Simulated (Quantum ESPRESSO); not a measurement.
CoIr under changes of volume

One of the cells (12.708 Å³/atom); the others are scaled copies at fixed shape and fractional positions:

```xyz
2
Lattice="2.6746 0.0000 0.0000 -1.3373 2.3163 0.0000 0.0000 0.0000 4.1025" Properties=species:S:1:pos:R:3 pbc="T T T"
Ir    1.3373    0.7721    2.0513
Co    0.0000    0.0000    0.0000
```

The cell comes from a database or a generator and needn't be the stable form of this composition.

| Quantity | Value |
| --- | --- |
| Program | Quantum ESPRESSO 7.5 |
| Functional | PBEsol |
| Potentials or basis | GBRV 1.5 PBEsol |
| Cutoff | 762 eV |
| Density cutoff | 6095 eV |
| k mesh | 11 × 11 × 7 |
| Occupations | fermi-dirac, width 0.05 eV |
| Spin | collinear spin, ferromagnetic start |
| Starting moments | [0.6, 2.0] μB |

```tsv
volume (Å³/atom)	energy over the lowest point (meV/atom)	pressure (GPa)	moment (μB per cell)
11.946	?	?	?
12.200	7.80	7.3	1.82
12.454	0.00	1.2	1.94
12.708	1.44	-4.2	2.04
12.962	11.06	-9.1	2.14
13.216	27.78	-13.4	2.23
13.471	50.91	-17.3	2.30
```

What does the run at 11.946 Å³/atom give?

Energy over the lowest point 25.73 meV/atom; pressure 14.0 GPa; moment 1.66 μB per cell.

Worked out: A Birch-Murnaghan fit of order 3 (a polynomial in V^(-2/3)) to the other rows has its minimum at 12.54 Å³/atom with B0 = V·E''(V) = 276 GPa and B' = 5.4 at fixed shape and positions, which overstates the stiffness. It gives 26.14 meV/atom at 11.946 Å³/atom, against the run's 25.73, and -dE/dV = 15.2 GPa, against 14.0. A parabola through the other rows of the moment, of slope 0.522 μB per Å³/atom there, extrapolates to 1.69 μB, against the run's 1.66.

Energies are extrapolated to zero smearing.

Run times: 7 timed runs behind this (PBEsol single point; inputs of 2 atoms) took 49 to 75 s of wall time each (median 60 s), on 2 MPI ranks of Intel Xeon at 2.7 GHz. Launch command: `OMP_NUM_THREADS=1 mpirun -n 2 pw.x -nk 2 -in pw.in > pw.out`. The hosts were shared with other jobs, which can slow a run.
